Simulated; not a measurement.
# SrAs2Ru2 (I4/mmm): relaxation of the ions in Python, part 2 of 2

The task is a relaxation of the ions, for SrAs2Ru2 (I4/mmm), with the program, driven from Python. The steps go on from the part before.

### 7 Again, from the shell

Run from a file, the same calculation prints its log.

input.yaml

```yaml
crystal:
  lattice: { a: 6.419503, b: 6.419503, c: 6.419503, alpha: 142.04872, beta: 142.04872, gamma: 54.75542 }
  atoms:
    - { symbol: Sr, position: [0.0, 0.0, 0.0] }
    - { symbol: As, position: [0.64322202, 0.64322202, 0.0] }
    - { symbol: As, position: [0.35677798, 0.35677798, 0.0] }
    - { symbol: Ru, position: [0.25, 0.75, 0.5] }
    - { symbol: Ru, position: [0.75, 0.25, 0.5] }
kpoints:
  mp_grid: { grid: [8, 8, 8] }
hamiltonian:
  xc: lda
scf:
  occupations: { method: fermi_dirac, width: 0.05 }
relax:
  f_tol: 0.05
  random_displacement: { amplitude: 0.03, seed: 248 }
output:
  write_density: true
  write_potential: true
  volumetric_format: npy
  elf: true
```

On the command line:

```sh
$ dft run input.yaml --threads 1 --pin off --max-ram 3072MiB --backend cpu --events-out ev --progress --plain --runs-dir out
```

The program printed:

```text
Warning: RAYON_NUM_THREADS=1 ignored (pool sized by the plan → 1); use --threads N
The last accepted step is kept in <dir> (removed where the run ends without a failure and the disk answers)
Engine: dft, x86_64-unknown-linux-gnu
Pseudopotentials: kind: paw
Pseudopotential: Sr, paw, valence charge 10, recommended cutoff 420 eV (normal), Sr.paw
Pseudopotential: As, paw, valence charge 15, recommended cutoff 420 eV (normal), As.paw
Pseudopotential: Ru, paw, valence charge 16, recommended cutoff 420 eV (normal), Ru.paw
Functional definition: SPW92
  exchange = slater_x
  correlation = pw_c
Crystal: 5 atoms, lattice volume = 99.354 Å³
Basis set: ecut = 420 eV, 1959 PW (Γ)
Bands: 44, of which v1, the nominal top of the filled ones, is band 36 counted from 1 (35 counted from 0)
Symmetry: 1 space group operations
k-points: 260 of 512 (time reversal used)
Non-local potential: Sr, projectors of the file, l = 0: 3, l = 1: 2, l = 2: 2
Non-local potential: As, projectors of the file, l = 0: 2, l = 1: 2, l = 2: 3, l = 3: 1
Non-local potential: Ru, projectors of the file, l = 0: 3, l = 1: 2, l = 2: 2, l = 3: 1
PAW form: soft (Blöchl's): semilocal exchange-correlation on the pseudo side does not see the compensation charge
PAW frozen core: Sr, regenerated for the run's functional, and the local potential with it (the file was generated under x = pbe(κ = 0.804, μ = 0.2195149727645171), c = pbe(β = 0.06672455060314922))
PAW frozen core: As, regenerated for the run's functional, and the local potential with it (the file was generated under x = pbe(κ = 0.804, μ = 0.2195149727645171), c = pbe(β = 0.06672455060314922))
PAW frozen core: Ru, regenerated for the run's functional, and the local potential with it (the file was generated under x = pbe(κ = 0.804, μ = 0.2195149727645171), c = pbe(β = 0.06672455060314922))
PAW one-centre angular grid: Sr, 110 points (default); XC on 64 Gauss nodes
PAW one-centre angular grid: As, 590 points (default); XC on 64 Gauss nodes
PAW one-centre angular grid: Ru, 590 points (default); XC on 64 Gauss nodes
Initial density: superposition of atomic densities (neutral atoms: chi_scale 0, normalization atom), corrected by the library's trained network
Initial wavefunctions: pseudopotential atomic-orbital guess
Functional: x = slater, c = lda
SCF iter   1: F=—  HF=-24511.573518 eV  |F-HF|=—  |Δ(HF+E_count)|=         —  Δρ=5.51e-3  dr2=2.27e-2  ethr=1.77e-3  ⟨swp⟩=7.4  Hψ=48424  notcnv=0  defer=35
preconditioner: auto → Kerker (q_TF=auto, 2.586 Å⁻¹)  [metal: Δε(μ)=0.011 eV  Ē_g=9.424 eV  σ=0.050 eV  W_gap=0.06  n_scr=32 (ndim 8)  ℏωp=21.7 eV  f_vac=0.002  D(μ)=1.86/eV (n_scr^D=10)]
SCF iter   2: F=—  HF=-24511.576624 eV  |F-HF|=—  |Δ(HF+E_count)|=   3.11e-3  Δρ=3.47e-3  dr2=9.38e-3  ethr=3.16e-5  ⟨swp⟩=2.0  Hψ=16757  notcnv=0  defer=92
SCF iter   3: F=—  HF=-24511.574892 eV  |F-HF|=—  |Δ(HF+E_count)|=   1.73e-3  Δρ=9.75e-4  dr2=1.64e-3  ethr=1.30e-5  ⟨swp⟩=2.0  Hψ=14294  notcnv=0  defer=92
SCF iter   4: F=—  HF=-24511.574729 eV  |F-HF|=—  |Δ(HF+E_count)|=   1.63e-4  Δρ=5.16e-4  dr2=7.49e-4  ethr=2.27e-6  ⟨swp⟩=1.0  Hψ=11111  notcnv=0  defer=92
SCF iter   5: F=—  HF=-24511.574610 eV  |F-HF|=—  |Δ(HF+E_count)|=   1.19e-4  Δρ=1.77e-4  dr2=1.25e-4  ethr=1.04e-6  ⟨swp⟩=1.3  Hψ=11273  notcnv=0  defer=92
SCF iter   6: F=-24511.574573 eV  HF=-24511.574592 eV  |F-HF|=1.90e-5  |Δ(HF+E_count)|=   1.83e-5  Δρ=7.79e-5  dr2=2.08e-5  ethr=8.68e-8  ⟨swp⟩=9.3  Hψ=98578  notcnv=0
SCF 1 converged in 6 iterations: F = -24511.574573 eV  dr2 = 2.08e-5
relax step   1: F+E_penalty+E_count = -24511.57457278 eV  Δ(F+E_penalty+E_count) = +0.000e0 eV  max|allowed force component| = 5.476e-1 eV/Å  Δτ_max = 0.0000 Å  (6 SCF iters, dr2 threshold 6.25e-5 eV, accepted)
Initial density: handed on by an earlier stage of this run
Initial wavefunctions: those handed on with the density
iter 1 solved again at ethr=7.35e-6 eV; its pass at ethr=3.10e-3 eV (dr2=5.29e-3 eV) is discarded
SCF iter   1: F=—  HF=-24511.599772 eV  |F-HF|=—  |Δ(HF+E_count)|=         —  Δρ=3.38e-3  dr2=5.67e-3  ethr=7.35e-6  ⟨swp⟩=2.0  Hψ=34964  notcnv=0  defer=322
preconditioner: auto → Kerker (q_TF=auto, 2.586 Å⁻¹)  [metal: Δε(μ)=0.013 eV  Ē_g=9.397 eV  σ=0.050 eV  W_gap=0.06  n_scr=32 (ndim 8)  ℏωp=21.7 eV  f_vac=0.003  D(μ)=1.79/eV (n_scr^D=10)]
SCF iter   2: F=—  HF=-24511.598654 eV  |F-HF|=—  |Δ(HF+E_count)|=   1.12e-3  Δρ=1.90e-3  dr2=2.20e-3  ethr=7.35e-6  ⟨swp⟩=1.0  Hψ=11110  notcnv=0  defer=322
SCF iter   3: F=—  HF=-24511.597994 eV  |F-HF|=—  |Δ(HF+E_count)|=   6.59e-4  Δρ=2.20e-4  dr2=6.26e-5  ethr=3.06e-6  ⟨swp⟩=2.0  Hψ=14626  notcnv=0  defer=322
iter 4 did not close the SCF: its close was put off for the readings that it lacked (scf_convergence_deferred on its scf_iter line)
SCF iter   4: F=-24511.597976 eV  HF=-24511.597987 eV  |F-HF|=1.09e-5  |Δ(HF+E_count)|=   7.39e-6  Δρ=6.60e-5  dr2=7.11e-6  ethr=8.69e-8  ⟨swp⟩=2.0  Hψ=18410  notcnv=0  defer=322
iter 5 did not close the SCF: its close was put off for the readings that it lacked (scf_convergence_deferred on its scf_iter line)
SCF iter   5: F=-24511.597982 eV  HF=-24511.597983 eV  |F-HF|=1.09e-6  |Δ(HF+E_count)|=   4.25e-6  Δρ=3.63e-5  dr2=1.90e-6  ethr=9.87e-9  ⟨swp⟩=2.0  Hψ=17882  notcnv=0  defer=322
SCF iter   6: F=-24511.597982 eV  HF=-24511.597982 eV  |F-HF|=1.21e-7  |Δ(HF+E_count)|=   4.41e-7  Δρ=1.07e-5  dr2=2.09e-7  ethr=2.64e-9  ⟨swp⟩=8.0  Hψ=86361  notcnv=0
SCF 2 converged in 6 iterations: F = -24511.597982 eV  dr2 = 2.09e-7
relax step   2: F+E_penalty+E_count = -24511.59798229 eV  Δ(F+E_penalty+E_count) = -2.341e-2 eV  max|allowed force component| = 1.401e-1 eV/Å  Δτ_max = 0.0304 Å  (6 SCF iters, dr2 threshold 1.87e-5 eV, accepted)
SCF iter   1: F=—  HF=-24511.602169 eV  |F-HF|=—  |Δ(HF+E_count)|=         —  Δρ=1.55e-3  dr2=1.59e-3  ethr=2.50e-5  ⟨swp⟩=3.7  Hψ=23266  notcnv=0  defer=325
preconditioner: auto → Kerker (q_TF=auto, 2.586 Å⁻¹)  [metal: Δε(μ)=0.033 eV  Ē_g=9.400 eV  σ=0.050 eV  W_gap=0.16  n_scr=32 (ndim 8)  ℏωp=21.7 eV  f_vac=0.003  D(μ)=1.78/eV (n_scr^D=10)]
SCF iter   2: F=—  HF=-24511.601938 eV  |F-HF|=—  |Δ(HF+E_count)|=   2.31e-4  Δρ=8.68e-4  dr2=6.65e-4  ethr=2.20e-6  ⟨swp⟩=1.0  Hψ=13531  notcnv=0  defer=325
SCF iter   3: F=—  HF=-24511.601768 eV  |F-HF|=—  |Δ(HF+E_count)|=   1.70e-4  Δρ=1.31e-4  dr2=3.09e-5  ethr=9.24e-7  ⟨swp⟩=2.0  Hψ=14704  notcnv=0  defer=325
SCF iter   4: F=—  HF=-24511.601845 eV  |F-HF|=—  |Δ(HF+E_count)|=   7.70e-5  Δρ=4.73e-5  dr2=5.34e-6  ethr=4.29e-8  ⟨swp⟩=2.0  Hψ=15398  notcnv=0  defer=325
SCF iter   5: F=—  HF=-24511.601844 eV  |F-HF|=—  |Δ(HF+E_count)|=   1.11e-6  Δρ=2.28e-5  dr2=8.98e-7  ethr=7.41e-9  ⟨swp⟩=2.1  Hψ=17912  notcnv=0  defer=325
SCF iter   6: F=—  HF=-24511.601843 eV  |F-HF|=—  |Δ(HF+E_count)|=   1.86e-7  Δρ=8.11e-6  dr2=1.21e-7  ethr=1.25e-9  ⟨swp⟩=2.0  Hψ=18379  notcnv=0  defer=325
SCF iter   7: F=-24511.601843 eV  HF=-24511.601843 eV  |F-HF|=3.17e-9  |Δ(HF+E_count)|=   8.58e-8  Δρ=3.15e-6  dr2=9.92e-9  ethr=1.39e-10  ⟨swp⟩=9.0  Hψ=74609  notcnv=0
SCF 3 converged in 7 iterations: F = -24511.601843 eV  dr2 = 9.92e-9
relax step   3: F+E_penalty+E_count = -24511.60184330 eV  Δ(F+E_penalty+E_count) = -3.861e-3 eV  max|allowed force component| = 2.303e-3 eV/Å  Δτ_max = 0.0183 Å  (7 SCF iters, accepted)
NSCF: frozen V_eff on 260 k-points
the band table was solved once a step of the walk had ended and its energy, with any forces and stress, was formed, with the checks that follow a solve (50954 applications of the Hamiltonian). They found nothing against the state; the energy, forces and stress were not computed again (output.eigenvalues in the input reference)
SCF converged after 7 iterations
Free energy (F): -24511.601843 eV
Harris-Foulkes:  -24511.601843 eV  (|F-HF|=3.17e-9)
Internal energy: -24511.587220 eV  (E = F + TS)
E sigma→0 (E₀):  -24511.594532 eV
Entropy (-TS):   -0.014623 eV (-2.925 meV/atom)
Fermi energy:    13.808021 eV
--- Per-component energies (eV) ---
  E_band       = -814.435675
  E_kinetic    = 1490.442679
  E_local      = -8749.712553  (includes V_loc(G=0)·N_el)
  E_nonlocal   = -420.556216
  E_hartree    = 3856.937364
  E_xc         = -710.251205
  E_vxc        = -801.132636  (∫ρ·V_xc dr)
  E_paw        = -12792.555578  (= ΣΔE_a)
  E_vpaw       = -47.351364  (= ΣTr[D̂ρ^β])
  E_aug_tail   = -0.000448  (compensation charges beyond the density's cutoff)
  E_ewald      = -7191.479230
  E_core_change = 5.587965  (= ΣΔE_core)
  E_smearing   = -0.014623  (= −TS)
  E_closure    = 0.000000  (closes the sum)
  Σ components = -24511.601843   (vs F -24511.601843, Δ=0.00e0)
--- Forces (eV/Å), atoms counted from 1 ---
  atom   1  Sr     0.00115210     0.00058755    -0.00022938
  atom   2  As     0.00012082     0.00230220     0.00090287
  atom   3  As    -0.00071104    -0.00129685    -0.00078683
  atom   4  Ru    -0.00044763    -0.00126239    -0.00026260
  atom   5  Ru    -0.00007740    -0.00033363     0.00037639
  max |Σ_I F_I| component: 3.68e-5 eV/Å
--- Band table (eV; the first three rows and the last of 260) ---
  k-point 0: bands = ["-58.4084", "-58.3699", "-28.6977", "-28.6976", "-28.4824", "-28.4823", "-28.3947", "-28.3459", "-22.0976", "-22.0976", "-22.0956", "-22.0919", "-22.0919", "-22.0906", "-22.0869", "-22.0806", "-22.0756", "-22.0735", "-21.6964", "-3.7450", "-3.7450", "-3.7211", "1.1115", "2.5339", "7.8729", "9.1479", "9.1479", "9.4713", "9.8834", "10.7351", "10.7352", "12.6386", "12.8914", "13.4633", "13.5875", "13.5875", "14.6173", "14.8371", "15.5564", "16.6504", "16.6505", "18.1630", "18.3136", "18.5684"]
  k-point 1: bands = ["-58.4055", "-58.3726", "-28.7019", "-28.6635", "-28.5186", "-28.4793", "-28.3906", "-28.3489", "-22.0990", "-22.0982", "-22.0955", "-22.0953", "-22.0934", "-22.0877", "-22.0870", "-22.0808", "-22.0753", "-22.0734", "-21.6939", "-3.7781", "-3.7655", "-3.7126", "1.3083", "2.5598", "8.1088", "8.8222", "9.2998", "9.5609", "10.1407", "10.2765", "10.8379", "12.5237", "12.8861", "13.1186", "13.1869", "13.2747", "14.4763", "14.9928", "15.4104", "16.4033", "17.2483", "17.9326", "18.3524", "18.6268"]
  k-point 2: bands = ["-58.3986", "-58.3793", "-28.7122", "-28.6055", "-28.5805", "-28.4719", "-28.3805", "-28.3561", "-22.1019", "-22.0998", "-22.0992", "-22.0964", "-22.0955", "-22.0878", "-22.0849", "-22.0814", "-22.0749", "-22.0733", "-21.6879", "-3.8400", "-3.8146", "-3.6939", "1.7526", "2.6306", "8.0444", "9.0793", "9.2330", "9.6661", "9.8623", "10.6213", "10.9910", "12.0919", "12.5054", "12.5793", "12.6467", "12.8628", "14.2102", "14.9794", "15.1389", "16.5503", "17.2107", "18.0967", "18.2339", "18.2916"]
  k-point 259: bands = ["-58.4084", "-58.3699", "-28.6977", "-28.6976", "-28.4824", "-28.4823", "-28.3949", "-28.3459", "-22.0958", "-22.0958", "-22.0936", "-22.0936", "-22.0932", "-22.0908", "-22.0892", "-22.0804", "-22.0754", "-22.0736", "-21.6958", "-3.7541", "-3.7434", "-3.7434", "1.6316", "1.9808", "7.9088", "9.1141", "9.1142", "9.4599", "9.8921", "10.6180", "10.6181", "12.0719", "13.4708", "13.8765", "13.8765", "14.0513", "14.5110", "14.8371", "16.0062", "16.9751", "17.4545", "17.4546", "18.1150", "18.7194"]
--- Relaxed structure (3 steps of the walk, 3 accepted, 0 SCFs on fresh bases) ---
  F+E_penalty+E_count = -24511.60184330 eV   max|allowed force component| = 2.303e-3 eV/Å
  atoms:
    - { symbol: Sr, position: [-0.0002765249381668616, -0.0010839180424604298, 0.0010321243708183293] }
    - { symbol: As, position: [0.643869246618732, 0.6429898843058556, 0.0009442676679627183] }
    - { symbol: As, position: [0.35562482112831295, 0.354879604670638, 0.0010297854262425073] }
    - { symbol: Ru, position: [0.2497454642114984, 0.7489781671752145, 0.5010199619911934] }
    - { symbol: Ru, position: [0.7497278252948791, 0.2489130010335601, 0.5009521618173618] }
```

Run time: 3.3 min. Hardware: 1 thread of Intel Xeon Platinum 8488C (Sapphire Rapids), shared host; peak memory 1.3 GiB.

Script and command line differ by 0.000 meV in the energy.

### 8 What came out

The summary covers parts 1 to 2.

| quantity | value |
| --- | --- |
| free energy | -24511.6018 eV (-4902.3204 eV/atom) |
| moves of the relaxation | 2 |
| energy gained | 5.5 meV/atom |
| last largest force component | 0.0023 eV/Å |
| highest ELF outside the cores | 0.71, in the shell around As |

The relaxation took 2 moves; the largest shift is 0.031 Å, of atom 2 (As). The script had first distorted the structure, so the gain undoes that, in part or whole. Within 0.02 Å the atoms end in space group I4/mmm, from P1 at the start. Notes:
- The mesh is modest for a metal, so energies can be off by several to tens of meV an atom and pressures by half a GPa or more; differences at equal mesh fare better.
- An absolute Fermi energy rests on an arbitrary zero of the periodic potential and has no direct meaning.
- Energies along a relaxation are free energies. A last row that repeats the one before re-solves the same geometry more tightly.
- The first row is the displaced cell, and groups found at tight tolerances show what the force threshold leaves of the kick.
- The fields are valence quantities on the plane-wave grid; their values near the nuclei depend on the potentials.
- The structure comes from a database of computed cells and needn't be a stable or known phase.
